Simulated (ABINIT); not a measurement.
LiRh, 2 atoms in the cell. Symmetry: P-6m2, No. 187, hexagonal system. The conventional cell has a = 2.652 Å, b = 2.652 Å, c = 4.327 Å, α = 90.00°, β = 90.00°, γ = 120.00°. Around Rh (site symmetry -6m2) lie 6 Li at 2.65 Å and 6 Rh at 2.65 Å. Li (site symmetry -6m2) is surrounded by 6 Rh at 2.65 Å and 6 Li at 2.65 Å. The cell comes from a database or a generator and needn't be the stable form of this composition.

| Quantity | Value |
| --- | --- |
| Program | ABINIT 10.8.3 (patched build) |
| Task | single point |
| Functional | LDA |
| Potentials or basis | JTH PAW LDA v2.0 |
| Cutoff | 544 eV |
| k mesh | 9 × 9 × 5 |
| Occupations | fermi-dirac, width 0.05 eV |
| Spin | no spin polarisation |
| Fine-grid cutoff | 1088.46 eV |

Potentials or basis: JTH PAW LDA v2.0.

Run with:

```sh
$ abinit run.abi > log 2>&1
```

Hardware: 1 thread of Arm Neoverse V1, with other jobs on the host.

Q: Estimate the wall time of this run.

A: Wall time 14 s on 1 thread of Arm Neoverse V1 (shared host), peak memory 0.11 GiB. Counts: scf iterations 12, k points 36, bands 14, plane waves 771.
